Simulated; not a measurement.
**AlSiH4SOF: a short trajectory**

What does AlSiH4SOF do in its first 50 fs with a Langevin thermostat, with the temperature set to 300 K?

Program: an electronic-structure code, Gaussian basis. Level of theory: BLYP/def2-SVP. These are calculated values, not measurements.

## 1. Structure used throughout

The geometry comes from an earlier relaxation with PBE0-D4/def2-TZVP; it is a stationary point, not always the lowest conformer.

SMILES `[F][Al]([SH])[O][SiH3]`, 9 atoms, charge 0, spin multiplicity 1.

Atoms are counted from 1 here; the program's logs count them from 0.

Bond lengths: F1–Al2 1.640 Å, Al2–S3 2.159 Å, Al2–O4 1.666 Å, S3–H6 1.345 Å, O4–Si5 1.628 Å, Si5–H7 1.486 Å, Si5–H8 1.486 Å, Si5–H9 1.486 Å. Angles: F1–Al2–S3 117.5°, F1–Al2–O4 120.5°, S3–Al2–O4 122.0°, Al2–S3–H6 91.8°, Al2–O4–Si5 172.4°, O4–Si5–H7 109.8°, O4–Si5–H8 110.1°, O4–Si5–H9 109.5°, H7–Si5–H8 109.3°, H7–Si5–H9 109.1°, H8–Si5–H9 109.1°.

## 2. The run

in.yaml

```yaml
crystal:
  periodic: [false, false, false]
  atoms:
    - {symbol: F, position_ang: [1.013409, -2.603912, -0.865871]}
    - {symbol: Al, position_ang: [1.117844, -1.156717, -0.100973]}
    - {symbol: S, position_ang: [2.963225, -0.703123, 0.924072]}
    - {symbol: O, position_ang: [-0.163433, -0.092171, -0.126786]}
    - {symbol: Si, position_ang: [-1.521811, 0.795173, -0.262020]}
    - {symbol: H, position_ang: [2.499246, 0.495546, 1.320141]}
    - {symbol: H, position_ang: [-1.634517, 1.336987, -1.640978]}
    - {symbol: H, position_ang: [-2.711901, -0.043786, 0.033851]}
    - {symbol: H, position_ang: [-1.473562, 1.925806, 0.701465]}
basis:
  gaussian: {orbitals: def2-SVP}
hamiltonian: {xc: {name: BLYP}}
md: {timestep: 1 fs, n_steps: 50, ensemble: nvt_langevin, temperature: 300, initial_velocities: maxwell_boltzmann, friction: 0.01, seed: 393}
```

On the command line:

```
dft run in.yaml --threads 4 --pin off --events-out ev --progress --plain --max-ram 10444MiB
```

Log:

```text
Functional definition: BLYP
  name "BLYP"
  cite "Becke, Phys. Rev. A 38, 3098 (1988) doi:10.1103/PhysRevA.38.3098"
  cite "Lee, Yang & Parr, Phys. Rev. B 37, 785 (1988) doi:10.1103/PhysRevB.37.785"
  parameter beta = 0.0042
  parameter a = 0.04918
  parameter b = 0.132
  parameter c = 0.2533
  parameter d = 0.349
  exchange = b88_x(beta = beta)
  correlation = lyp_c(a = a, b = b, c = c, d = d)
1117 factors; their error is unknown
mean field evaluation 1: about -30122.2846 eV, gradient 7.4e1 eV
mean field evaluation 2: about -30071.8441 eV, gradient 1.7e2 eV
mean field evaluation 4: about -30131.5198 eV, gradient 1.6e1 eV
mean field evaluation 8: about -30132.0233 eV, gradient 2.7e-1 eV
mean field evaluation 16: about -30131.9455 eV, gradient 1.0e-4 eV
mean field -30131.94546794 eV, -1107.3285717806 hartree, gradient 9.1e-6 eV, S^2 0.000000; 0 other end points of the search recorded, 0 dependent functions left out
the calculation of the forces begins
reference -30131.94584938 eV, -1107.3285857982 hartree; 32, 32 occupied and 70, 70 virtual orbitals, 1117 factors
md step     0: t =     0.00 fs  T =   266.7 K  F+E_penalty+E_count = -30131.94546794 eV  E_kin = 0.310224 eV  (28 SCF iters)
these checks for a lower state are left out or cut short: starts, cluster_reference, orbital_swaps, neighbouring_geometries, increment
1117 factors; their error is unknown
mean field -30131.93911973 eV, -1107.3283384883 hartree, gradient 1.2e-5 eV, S^2 0.000000; 0 other end points of the search recorded, 0 dependent functions left out
the calculation of the forces begins
reference -30131.93950100 eV, -1107.3283524997 hartree; 32, 32 occupied and 70, 70 virtual orbitals, 1117 factors
md step     1: t =     1.00 fs  T =   255.1 K  F+E_penalty+E_count = -30131.93911973 eV  E_kin = 0.296784 eV  (30 SCF iters)
these checks for a lower state are left out or cut short: starts, cluster_reference, orbital_swaps, neighbouring_geometries, increment
1117 factors; their error is unknown
mean field evaluation 32: about -30131.9279 eV, gradient 1.3e-5 eV
mean field -30131.92785214 eV, -1107.3279244117 hartree, gradient 1.3e-5 eV, S^2 0.000000; 0 other end points of the search recorded, 0 dependent functions left out
the calculation of the forces begins
reference -30131.92823328 eV, -1107.3279384186 hartree; 32, 32 occupied and 70, 70 virtual orbitals, 1117 factors
md step     2: t =     2.00 fs  T =   257.8 K  F+E_penalty+E_count = -30131.92785214 eV  E_kin = 0.299896 eV  (31 SCF iters)
[... from here on, the SCF cycles and remarks between the steps are left out ...]
md step     3: t =     3.00 fs  T =   233.7 K  F+E_penalty+E_count = -30131.91696462 eV  E_kin = 0.271839 eV  (31 SCF iters)
md step     4: t =     4.00 fs  T =   224.7 K  F+E_penalty+E_count = -30131.90748544 eV  E_kin = 0.261448 eV  (30 SCF iters)
md step     5: t =     5.00 fs  T =   226.2 K  F+E_penalty+E_count = -30131.89942761 eV  E_kin = 0.263194 eV  (31 SCF iters)
md step     6: t =     6.00 fs  T =   241.3 K  F+E_penalty+E_count = -30131.89009867 eV  E_kin = 0.280754 eV  (31 SCF iters)
md step     7: t =     7.00 fs  T =   224.6 K  F+E_penalty+E_count = -30131.88397919 eV  E_kin = 0.261265 eV  (30 SCF iters)
md step     8: t =     8.00 fs  T =   225.7 K  F+E_penalty+E_count = -30131.88667776 eV  E_kin = 0.262583 eV  (31 SCF iters)
md step     9: t =     9.00 fs  T =   224.9 K  F+E_penalty+E_count = -30131.89695041 eV  E_kin = 0.261669 eV  (31 SCF iters)
md step    10: t =    10.00 fs  T =   232.6 K  F+E_penalty+E_count = -30131.91454497 eV  E_kin = 0.270603 eV  (31 SCF iters)
md step    11: t =    11.00 fs  T =   242.3 K  F+E_penalty+E_count = -30131.93054872 eV  E_kin = 0.281930 eV  (31 SCF iters)
md step    12: t =    12.00 fs  T =   241.4 K  F+E_penalty+E_count = -30131.93971217 eV  E_kin = 0.280780 eV  (30 SCF iters)
md step    13: t =    13.00 fs  T =   237.1 K  F+E_penalty+E_count = -30131.94456369 eV  E_kin = 0.275860 eV  (31 SCF iters)
md step    14: t =    14.00 fs  T =   243.7 K  F+E_penalty+E_count = -30131.95065677 eV  E_kin = 0.283454 eV  (31 SCF iters)
md step    15: t =    15.00 fs  T =   252.3 K  F+E_penalty+E_count = -30131.95840169 eV  E_kin = 0.293459 eV  (30 SCF iters)
md step    16: t =    16.00 fs  T =   258.1 K  F+E_penalty+E_count = -30131.96078585 eV  E_kin = 0.300294 eV  (31 SCF iters)
md step    17: t =    17.00 fs  T =   251.2 K  F+E_penalty+E_count = -30131.95586224 eV  E_kin = 0.292258 eV  (31 SCF iters)
md step    18: t =    18.00 fs  T =   243.8 K  F+E_penalty+E_count = -30131.94401469 eV  E_kin = 0.283665 eV  (28 SCF iters)
md step    19: t =    19.00 fs  T =   218.7 K  F+E_penalty+E_count = -30131.92777407 eV  E_kin = 0.254463 eV  (31 SCF iters)
md step    20: t =    20.00 fs  T =   209.2 K  F+E_penalty+E_count = -30131.91629234 eV  E_kin = 0.243344 eV  (30 SCF iters)
md step    21: t =    21.00 fs  T =   207.4 K  F+E_penalty+E_count = -30131.91233321 eV  E_kin = 0.241238 eV  (31 SCF iters)
md step    22: t =    22.00 fs  T =   205.6 K  F+E_penalty+E_count = -30131.91624596 eV  E_kin = 0.239233 eV  (30 SCF iters)
md step    23: t =    23.00 fs  T =   212.6 K  F+E_penalty+E_count = -30131.91908071 eV  E_kin = 0.247358 eV  (31 SCF iters)
md step    24: t =    24.00 fs  T =   205.1 K  F+E_penalty+E_count = -30131.91133198 eV  E_kin = 0.238544 eV  (31 SCF iters)
md step    25: t =    25.00 fs  T =   184.0 K  F+E_penalty+E_count = -30131.89561286 eV  E_kin = 0.214021 eV  (31 SCF iters)
md step    26: t =    26.00 fs  T =   174.5 K  F+E_penalty+E_count = -30131.88122012 eV  E_kin = 0.202971 eV  (31 SCF iters)
md step    27: t =    27.00 fs  T =   176.0 K  F+E_penalty+E_count = -30131.87910759 eV  E_kin = 0.204790 eV  (31 SCF iters)
md step    28: t =    28.00 fs  T =   183.1 K  F+E_penalty+E_count = -30131.88929321 eV  E_kin = 0.212951 eV  (31 SCF iters)
md step    29: t =    29.00 fs  T =   184.1 K  F+E_penalty+E_count = -30131.90127200 eV  E_kin = 0.214215 eV  (31 SCF iters)
md step    30: t =    30.00 fs  T =   219.8 K  F+E_penalty+E_count = -30131.90819875 eV  E_kin = 0.255752 eV  (31 SCF iters)
md step    31: t =    31.00 fs  T =   220.7 K  F+E_penalty+E_count = -30131.90418707 eV  E_kin = 0.256726 eV  (31 SCF iters)
md step    32: t =    32.00 fs  T =   213.0 K  F+E_penalty+E_count = -30131.89020769 eV  E_kin = 0.247801 eV  (31 SCF iters)
md step    33: t =    33.00 fs  T =   194.6 K  F+E_penalty+E_count = -30131.87221291 eV  E_kin = 0.226428 eV  (30 SCF iters)
md step    34: t =    34.00 fs  T =   180.0 K  F+E_penalty+E_count = -30131.85835551 eV  E_kin = 0.209348 eV  (31 SCF iters)
md step    35: t =    35.00 fs  T =   168.4 K  F+E_penalty+E_count = -30131.85433762 eV  E_kin = 0.195888 eV  (31 SCF iters)
md step    36: t =    36.00 fs  T =   157.1 K  F+E_penalty+E_count = -30131.85357172 eV  E_kin = 0.182721 eV  (31 SCF iters)
md step    37: t =    37.00 fs  T =   155.2 K  F+E_penalty+E_count = -30131.84940104 eV  E_kin = 0.180544 eV  (29 SCF iters)
md step    38: t =    38.00 fs  T =   166.6 K  F+E_penalty+E_count = -30131.84381016 eV  E_kin = 0.193847 eV  (31 SCF iters)
md step    39: t =    39.00 fs  T =   164.2 K  F+E_penalty+E_count = -30131.84001813 eV  E_kin = 0.191072 eV  (31 SCF iters)
md step    40: t =    40.00 fs  T =   184.0 K  F+E_penalty+E_count = -30131.83977217 eV  E_kin = 0.214042 eV  (31 SCF iters)
md step    41: t =    41.00 fs  T =   189.4 K  F+E_penalty+E_count = -30131.84095743 eV  E_kin = 0.220308 eV  (31 SCF iters)
md step    42: t =    42.00 fs  T =   195.8 K  F+E_penalty+E_count = -30131.83883957 eV  E_kin = 0.227809 eV  (30 SCF iters)
md step    43: t =    43.00 fs  T =   182.0 K  F+E_penalty+E_count = -30131.83330582 eV  E_kin = 0.211778 eV  (30 SCF iters)
md step    44: t =    44.00 fs  T =   181.1 K  F+E_penalty+E_count = -30131.83239151 eV  E_kin = 0.210663 eV  (31 SCF iters)
md step    45: t =    45.00 fs  T =   197.5 K  F+E_penalty+E_count = -30131.83686874 eV  E_kin = 0.229733 eV  (31 SCF iters)
md step    46: t =    46.00 fs  T =   188.7 K  F+E_penalty+E_count = -30131.84081018 eV  E_kin = 0.219528 eV  (30 SCF iters)
md step    47: t =    47.00 fs  T =   184.5 K  F+E_penalty+E_count = -30131.84322373 eV  E_kin = 0.214694 eV  (31 SCF iters)
md step    48: t =    48.00 fs  T =   177.2 K  F+E_penalty+E_count = -30131.84224403 eV  E_kin = 0.206117 eV  (31 SCF iters)
md step    49: t =    49.00 fs  T =   210.9 K  F+E_penalty+E_count = -30131.83731086 eV  E_kin = 0.245349 eV  (31 SCF iters)
these checks for a lower state are left out or cut short: starts, cluster_reference, orbital_swaps, neighbouring_geometries, increment
1117 factors; their error is unknown
mean field -30131.83096934 eV, -1107.3243640345 hartree, gradient 1.3e-5 eV, S^2 0.000000; 0 other end points of the search recorded, 0 dependent functions left out
the calculation of the forces begins
reference -30131.83135614 eV, -1107.3243782491 hartree; 32, 32 occupied and 70, 70 virtual orbitals, 1117 factors
1117 factors; their error is unknown
mean field evaluation 416: about -30131.9091 eV, gradient 7.8e-2 eV
mean field -30131.83096934 eV, -1107.3243640345 hartree, gradient 1.3e-5 eV, S^2 0.000000; 1 other end points of the search recorded, 0 dependent functions left out
the calculation of the forces begins
reference -30131.83135614 eV, -1107.3243782491 hartree; 32, 32 occupied and 70, 70 virtual orbitals, 1117 factors
md step    50: t =    50.00 fs  T =   211.5 K  F+E_penalty+E_count = -30131.83096934 eV  E_kin = 0.246042 eV  (29 SCF iters)
Total energy: -30131.83135614 eV, -1107.3243782491 hartree
Atom 0 at     0.949485    -2.609085    -0.778919 Å, force     0.132175     0.127597     0.082146 eV/Å
Atom 1 at     1.149556    -1.086908    -0.102625 Å, force     0.444513     0.631690     0.518687 eV/Å
Atom 2 at     3.175556    -0.551887     0.846495 Å, force    -0.819273    -0.751744    -0.603859 eV/Å
Atom 3 at    -0.182033     0.002679    -0.089670 Å, force     0.465801    -0.651791     0.320395 eV/Å
Atom 4 at    -1.708892     0.667473    -0.193769 Å, force    -0.043582    -0.181645    -0.214687 eV/Å
Atom 5 at     2.897677     0.742197     1.114584 Å, force    -0.253493     0.318147     0.022512 eV/Å
Atom 6 at    -1.933498     0.912798    -1.629401 Å, force    -0.378269    -0.104635    -0.527848 eV/Å
Atom 7 at    -2.855261    -0.157248     0.409771 Å, force     0.559819     0.201869    -0.135599 eV/Å
Atom 8 at    -1.655747     2.020346     0.378809 Å, force    -0.107692     0.410511     0.538251 eV/Å
Dipole moment:    -0.118199     0.290310     0.107419 e Å
```

It took 54 s on 4 threads of Arm Neoverse V1, shared host.

## 3. Frames and traces

One row in 4; energies are counted from the first frame:

| time (fs) | T (K) | potential (meV) | Al2–S3 (Å) |
| --- | --- | --- | --- |
| 0.0 | 267 | 0.0 | 2.159 |
| 4.0 | 225 | 38.0 | 2.167 |
| 8.0 | 226 | 58.8 | 2.163 |
| 12.0 | 241 | 5.8 | 2.155 |
| 16.0 | 258 | -15.3 | 2.153 |
| 20.0 | 209 | 29.2 | 2.156 |
| 24.0 | 205 | 34.1 | 2.170 |
| 28.0 | 183 | 56.2 | 2.195 |
| 32.0 | 213 | 55.3 | 2.223 |
| 36.0 | 157 | 91.9 | 2.249 |
| 40.0 | 184 | 105.7 | 2.277 |
| 44.0 | 181 | 113.1 | 2.294 |
| 48.0 | 177 | 103.2 | 2.301 |

Positions (Å) and forces (eV/Å) at 50.0 fs:

```xyz
9

F     0.949   -2.609   -0.779    0.132    0.128    0.082
Al    1.150   -1.087   -0.103    0.445    0.632    0.519
S     3.176   -0.552    0.846   -0.819   -0.752   -0.604
O    -0.182    0.003   -0.090    0.466   -0.652    0.320
Si   -1.709    0.667   -0.194   -0.044   -0.182   -0.215
H     2.898    0.742    1.115   -0.253    0.318    0.023
H    -1.933    0.913   -1.629   -0.378   -0.105   -0.528
H    -2.855   -0.157    0.410    0.560    0.202   -0.136
H    -1.656    2.020    0.379   -0.108    0.411    0.538
```

## 4. What came out

| quantity | value |
| --- | --- |
| length | 50 steps of 1.0 fs |
| temperature, first and last frame | 267, 211 K |
| temperature, second half | mean 186 K, from 155 to 221 K |
| swing of the potential | 130 meV |
| range of Al2–S3 | 2.153 to 2.301 Å |

In words: The temperature starts at 267 K and ranges from 155 to 267 K; in so small a system it swings widely. The first value differs from the one set because the log counts other degrees of freedom than the draw of velocities did. Al2–S3 swings most, by 0.15 Å; no bond breaks. A run of 50 fs gives no averages.
